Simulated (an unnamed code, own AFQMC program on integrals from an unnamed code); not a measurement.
# GeH₂O (singlet): quantum Monte Carlo beside coupled cluster at scale of all distances = 2.431, cc-pVDZ

Aim: compute GeH₂O (singlet) with auxiliary-field quantum Monte Carlo on the same integrals as coupled cluster, and set the energies side by side.

Program: unnamed code, Gaussian basis, and an in-house AFQMC program on its integrals; all values are calculated. Level of theory: cc-pVDZ, frozen cores. These are calculated values, not measurements.

Plan: PBE (unrestricted); r2SCAN (unrestricted); PBE0 (unrestricted); B3LYP (unrestricted); wB97M-V (unrestricted); B2PLYP (unrestricted); CCSD(T) on RHF; Phaseless AFQMC, CISD trial on RHF; UHF; CCSD(T) on UHF; Phaseless AFQMC, CISD trial on UHF.

12 further runs of the same task are left out: 2 for a known fault of the program, 10 that didn't finish.

## Step 1: What is computed

The geometry derives from a PBE0/def2-TZVP stationary point (not a proven minimum). All distances are scaled together. No spin-orbit coupling is included. The filled d shell of Ge may be among the frozen orbitals whatever the setting's name suggests; the logs give the count.

4 atoms, charge 0, spin multiplicity 1.

Atoms are counted from 1 here; the program's logs count them from 0.

No contacts short enough for the rule that draws bonds.

## Step 2: PBE (unrestricted)

Input file in.yaml:

```yaml
crystal:
  periodic: [false, false, false]
  atoms:
    - {symbol: Ge, position_ang: [0.000000, 0.000000, 0.654409]}
    - {symbol: O, position_ang: [0.000000, 0.000000, -3.313664]}
    - {symbol: H, position_ang: [0.000000, 3.127737, 2.718607]}
    - {symbol: H, position_ang: [0.000000, -3.127737, 2.718607]}
basis:
  gaussian: {orbitals: cc-pVDZ}
magnetization: {spin_polarized: true, initial_magnetization: 0}
hamiltonian: {xc: {name: PBE}}
output: {orbitals: {seedname: orbitals}}
```

Started as:

```console
$ dft run in.yaml --threads 1 --pin off --events-out ev --progress --plain --max-ram 1382MiB
```

The program printed:

```text
Functional definition: PBE
  name "PBE"
  cite "Perdew, Burke & Ernzerhof, Phys. Rev. Lett. 77, 3865 (1996) doi:10.1103/PhysRevLett.77.3865"
  parent pbe
  parameter kappa = 0.804
  parameter beta = 0.06672455060314922
  exchange = pbe_x(kappa = kappa, mu = beta*pi^2/3)
  correlation = pbe_c(beta = beta)
626 factors; their error is unknown
mean field evaluation 1: about -58534.7867 eV, gradient 6.5e1 eV
mean field evaluation 2: about -58127.3533 eV, gradient 7.2e1 eV
mean field evaluation 4: about -58373.1741 eV, gradient 7.1e1 eV
mean field evaluation 8: about -58571.1567 eV, gradient 2.8e0 eV
mean field evaluation 16: about -58571.3051 eV, gradient 1.4e0 eV
mean field evaluation 32: about -58574.1102 eV, gradient 4.2e-4 eV
mean field evaluation 64: about -58574.3465 eV, gradient 1.4e-6 eV
mean field evaluation 96: about -58559.8518 eV, gradient 3.4e1 eV
mean field evaluation 128: about -58570.9668 eV, gradient 3.1e0 eV
mean field evaluation 160: about -58573.4615 eV, gradient 1.3e0 eV
mean field evaluation 192: about -58574.0005 eV, gradient 2.1e-1 eV
mean field evaluation 224: about -58574.0756 eV, gradient 4.3e-4 eV
mean field evaluation 256: about -58574.0825 eV, gradient 4.8e-2 eV
mean field evaluation 288: about -58574.0641 eV, gradient 2.1e0 eV
mean field evaluation 320: about -58574.0977 eV, gradient 9.0e-2 eV
mean field evaluation 352: about -58574.0038 eV, gradient 2.8e-4 eV
mean field evaluation 384: about -58573.8715 eV, gradient 1.2e-1 eV
mean field -58574.34647320 eV, -2152.5675297722 hartree, gradient 1.2e-6 eV, S^2 2.726174; 16 other end points of the search recorded, 0 dependent functions left out
reference -58574.34651949 eV, -2152.5675314734 hartree; 21, 21 occupied and 30, 30 virtual orbitals, 626 factors
Total energy: -58574.34651949 eV, -2152.5675314734 hartree
```

It took 31 s on 1 thread of Intel Xeon Platinum 8488C (Sapphire Rapids), shared host.

From the report: ⟨S²⟩ of the determinant 2.726 (pure singlet: 0.00). The determinant is far from a pure spin state, so its energy mixes those of several spin states (harmless only where they are near-degenerate, as at dissociation).

## Step 3: r2SCAN (unrestricted)

Edit in.yaml of step 2 so:

```diff
@@ -10,3 +10,2 @@
 magnetization: {spin_polarized: true, initial_magnetization: 0}
-hamiltonian: {xc: {name: PBE}}
-output: {orbitals: {seedname: orbitals}}
+hamiltonian: {xc: {name: r2SCAN}}
```

The command is unchanged.

The program printed (excerpt; [...] marks lines left out):

```text
Functional definition: r2SCAN
  name "r2SCAN"
  cite "Furness, Kaplan, Ning, Perdew & Sun, J. Phys. Chem. Lett. 11, 8208 (2020) doi:10.1021/acs.jpclett.0c02405"
  cite "Furness, Kaplan, Ning, Perdew & Sun, J. Phys. Chem. Lett. 11, 9248 (2020) doi:10.1021/acs.jpclett.0c03077"
  parent r2scan
[...]
626 factors; their error is unknown
[...]
mean field -58583.79438057 eV, -2152.9147339641 hartree, gradient 1.6e-6 eV, S^2 2.821037; 23 other end points of the search recorded, 0 dependent functions left out
reference -58583.79439446 eV, -2152.9147344744 hartree; 21, 21 occupied and 30, 30 virtual orbitals, 626 factors
Total energy: -58583.79439446 eV, -2152.9147344744 hartree
```

Run time: 2.4 min. Hardware: 1 thread of Intel Xeon Platinum 8488C (Sapphire Rapids), shared host.

From the report: ⟨S²⟩ of the determinant 2.821 (pure singlet: 0.00). The determinant is far from a pure spin state, so its energy mixes those of several spin states (harmless only where they are near-degenerate, as at dissociation).

## Step 4: PBE0 (unrestricted)

Edit in.yaml of step 3 so:

```diff
@@ -10,2 +10,3 @@
 magnetization: {spin_polarized: true, initial_magnetization: 0}
-hamiltonian: {xc: {name: r2SCAN}}
+hamiltonian: {xc: {name: PBE0}}
+output: {orbitals: {seedname: orbitals}}
```

Launched as before.

The program printed (excerpt; [...] marks lines left out):

```text
Functional definition: PBE0
  name "PBE0"
  cite "Adamo & Barone, J. Chem. Phys. 110, 6158 (1999) doi:10.1063/1.478522"
  cite "Perdew, Burke & Ernzerhof, Phys. Rev. Lett. 77, 3865 (1996) doi:10.1103/PhysRevLett.77.3865"
  parent pbe
[...]
549 factors; integrals over basis functions are off by at most 2.2e-4 eV
[...]
mean field -58575.96286207 eV, -2152.6269309673 hartree, gradient 2.2e-6 eV, S^2 2.908300; 31 other end points of the search recorded, 0 dependent functions left out
reference -58575.96289717 eV, -2152.6269322573 hartree; 21, 21 occupied and 30, 30 virtual orbitals, 549 factors
Total energy: -58575.96289717 eV, -2152.6269322573 hartree
```

It took 57 s on 1 thread of Intel Xeon Platinum 8488C (Sapphire Rapids), shared host.

From the report: ⟨S²⟩ of the determinant 2.908 (pure singlet: 0.00). The determinant is far from a pure spin state, so its energy mixes those of several spin states (harmless only where they are near-degenerate, as at dissociation).

## Step 5: B3LYP (unrestricted)

Edit in.yaml of step 4 so:

```diff
@@ -10,3 +10,2 @@
 magnetization: {spin_polarized: true, initial_magnetization: 0}
-hamiltonian: {xc: {name: PBE0}}
-output: {orbitals: {seedname: orbitals}}
+hamiltonian: {xc: {name: B3LYP}}
```

Launched as before.

The program printed (excerpt; [...] marks lines left out):

```text
Functional definition: B3LYP
  name "B3LYP"
  cite "Stephens, Devlin, Chabalowski & Frisch, J. Phys. Chem. 98, 11623 (1994) doi:10.1021/j100096a001"
  cite "Becke, Phys. Rev. A 38, 3098 (1988) doi:10.1103/PhysRevA.38.3098"
  cite "Lee, Yang & Parr, Phys. Rev. B 37, 785 (1988) doi:10.1103/PhysRevB.37.785"
  cite "Vosko, Wilk & Nusair, Can. J. Phys. 58, 1200 (1980) doi:10.1139/p80-159"
[...]
549 factors; integrals over basis functions are off by at most 2.2e-4 eV
[...]
mean field -58586.58464513 eV, -2153.0172742953 hartree, gradient 3.4e-6 eV, S^2 2.824880; 41 other end points of the search recorded, 0 dependent functions left out
reference -58586.58494325 eV, -2153.0172852509 hartree; 21, 21 occupied and 30, 30 virtual orbitals, 549 factors
Total energy: -58586.58494325 eV, -2153.0172852509 hartree
```

Run time: 80 s. Hardware: 1 thread of Intel Xeon Platinum 8488C (Sapphire Rapids), shared host.

From the report: ⟨S²⟩ of the determinant 2.825 (pure singlet: 0.00). The determinant is far from a pure spin state, so its energy mixes those of several spin states (harmless only where they are near-degenerate, as at dissociation).

## Step 6: wB97M-V (unrestricted)

Edit in.yaml of step 5 so:

```diff
@@ -10,2 +10,3 @@
 magnetization: {spin_polarized: true, initial_magnetization: 0}
-hamiltonian: {xc: {name: B3LYP}}
+hamiltonian: {xc: {name: wB97M-V}}
+output: {orbitals: {seedname: orbitals}}
```

The command is unchanged.

The program printed (excerpt; [...] marks lines left out):

```text
Functional definition: wB97M-V
  name "wB97M-V"
  cite "Mardirossian & Head-Gordon, J. Chem. Phys. 144, 214110 (2016) doi:10.1063/1.4952647"
  cite "Becke, J. Chem. Phys. 107, 8554 (1997) doi:10.1063/1.475007"
  cite "Vydrov & Van Voorhis, J. Chem. Phys. 133, 244103 (2010) doi:10.1063/1.3521275"
  # Of w^i u^j: cxij and so on, Table III.
[...]
  gx(w, u) = 1 - cx + cx01*u + cx10*w
  gss(w, u) = css00 + css04*u^4 + css10*w + css20*w^2 + css43*w^4*u^3
  gos(w, u) = cos00 + cos10*w + (cos20 + cos21*u)*w^2 + (cos60 + cos61*u)*w^6
[...]
      + integral(e_c_pw_mod_opposite_spin*gos(b97_w_opposite, b97_u_opposite)) + vv10(b, c)
549 factors; integrals over basis functions are off by at most 2.2e-4 eV
147 factors; integrals over basis functions are off by at most 9.1e-5 eV
[...]
mean field -58581.12310299 eV, -2152.8165663233 hartree, gradient 5.6e-6 eV, S^2 2.951461; 15 other end points of the search recorded, 0 dependent functions left out
reference -58581.12314267 eV, -2152.8165677815 hartree; 21, 21 occupied and 30, 30 virtual orbitals, 549 factors
Total energy: -58581.12314267 eV, -2152.8165677815 hartree
```

Run time: 2.4 min. Hardware: 1 thread of Intel Xeon Platinum 8488C (Sapphire Rapids), shared host; peak memory 0.27 GiB.

From the report: ⟨S²⟩ of the determinant 2.951 (pure singlet: 0.00). The determinant is far from a pure spin state, so its energy mixes those of several spin states (harmless only where they are near-degenerate, as at dissociation).

## Step 7: B2PLYP (unrestricted)

Edit in.yaml of step 6 so:

```diff
@@ -10,3 +10,3 @@
 magnetization: {spin_polarized: true, initial_magnetization: 0}
-hamiltonian: {xc: {name: wB97M-V}}
-output: {orbitals: {seedname: orbitals}}
+hamiltonian: {xc: {name: B2PLYP}}
+correlation: {electrons: outside_noble_gas}
```

Launched as before.

The program printed (excerpt; [...] marks lines left out):

```text
Functional definition: B2PLYP
  name "B2PLYP"
  cite "Grimme, J. Chem. Phys. 124, 034108 (2006) doi:10.1063/1.2148954"
  cite "Becke, Phys. Rev. A 38, 3098 (1988) doi:10.1103/PhysRevA.38.3098"
  cite "Lee, Yang & Parr, Phys. Rev. B 37, 785 (1988) doi:10.1103/PhysRevB.37.785"
[...]
549 factors; integrals over basis functions are off by at most 2.2e-4 eV
[...]
mean field -58571.00542625 eV, -2152.4447485613 hartree, gradient 2.9e-8 eV, S^2 2.963920; 15 other end points of the search recorded, 0 dependent functions left out
15 core orbitals not correlated: weight in the atoms' cores, before any rotation towards them, 1.000 or more for the frozen orbitals, at most 0.000 for the correlated occupied ones
reference -58571.00561560 eV, -2152.4447555196 hartree; 6, 6 occupied and 30, 30 virtual orbitals, 549 factors
second order -4.67588618 eV of doubles, -0.00000000 eV of singles
Total energy: -58572.26810487 eV, -2152.4911511445 hartree
```

Run time: 32 s. Hardware: 1 thread of Intel Xeon Platinum 8488C (Sapphire Rapids), shared host.

From the report: ⟨S²⟩ of the determinant 2.964 (pure singlet: 0.00). The determinant is far from a pure spin state, so its energy mixes those of several spin states (harmless only where they are near-degenerate, as at dissociation).

## Step 8: CCSD(T) on RHF

Edit in.yaml of step 7 so:

```diff
@@ -9,4 +9,3 @@
   gaussian: {orbitals: cc-pVDZ}
-magnetization: {spin_polarized: true, initial_magnetization: 0}
-hamiltonian: {xc: {name: B2PLYP}}
-correlation: {electrons: outside_noble_gas}
+magnetization: {spin_polarized: false}
+correlation: {method: ccsd_t, electrons: outside_noble_gas, hamiltonian_folder: ham}
```

Same command.

The program printed (excerpt; [...] marks lines left out):

```text
Functional definition: HF
  name "HF"
  cite "Fock, Z. Phys. 61, 126 (1930) doi:10.1007/BF01340294"
  parent pbe
[...]
549 factors; integrals over basis functions are off by at most 2.2e-4 eV
[...]
mean field -58524.54974468 eV, -2150.7375337526 hartree, gradient 2.0e-9 eV, S^2 0.000000; 35 other end points of the search recorded, 0 dependent functions left out; unrestricted orbitals would lower it
[...]
determinant -58524.54974468 eV, -2150.7375337526 hartree, with singles and doubles -58535.13615413 eV, -2151.1265771241 hartree
determinant -58524.53735866 eV, -2150.7370785744 hartree, with singles and doubles -58535.12819253 eV, -2151.1262845407 hartree
determinant -58524.49951700 eV, -2150.7356879191 hartree, with singles and doubles -58535.18113164 eV, -2151.1282300170 hartree
determinant -58522.49783970 eV, -2150.6621276350 hartree, with singles and doubles -58532.98738102 eV, -2151.0476111688 hartree
[...]
determinant -58521.56701497 eV, -2150.6279204573 hartree, with singles and doubles -58535.99552668 eV, -2151.1581584826 hartree
determinant -58521.54916984 eV, -2150.6272646610 hartree, with singles and doubles -58535.96078455 eV, -2151.1568817329 hartree
unrestricted determinant -58533.97766726 eV, -2151.0840035167 hartree, S^2 2.9959
15 core orbitals not correlated: weight in the atoms' cores, before any rotation towards them, 1.000 or more for the frozen orbitals, at most 0.000 for the correlated occupied ones
reference -58524.49951700 eV, -2150.7356879191 hartree; 6, 6 occupied and 30, 30 virtual orbitals, 549 factors
second order -7.70145976 eV of doubles, -0.00000000 eV of singles
cycle   1  -8.56845668 eV  change    -1.7e0 eV  update   2.9e-1
[...]
cycle  34  -11.54857700 eV  change    5.2e-6 eV  update   3.6e-6
perturbative correction -1.13581985 eV, -0.0417406097 hartree
WARN: these amplitudes may be one of several solutions (largest doubles amplitude 0.59, level shift 1.58 eV)
WARN: in the space of 8 natural orbitals, full CI finds another state of this spin 1.757 eV below this run's state, or below the method's energy where it doesn't find this run's state
Total energy: -58537.18391385 eV, -2151.2018309056 hartree
```

Run time: 42 s. Hardware: 1 thread of Intel Xeon Platinum 8488C (Sapphire Rapids), shared host.

From the report: correlation -12.6844 eV; T1 0.090; largest double amplitude 0.59. The report flags that the cluster equations may have other roots.

This run also writes the integrals to the folder ham.

[end of part 1 of 2]
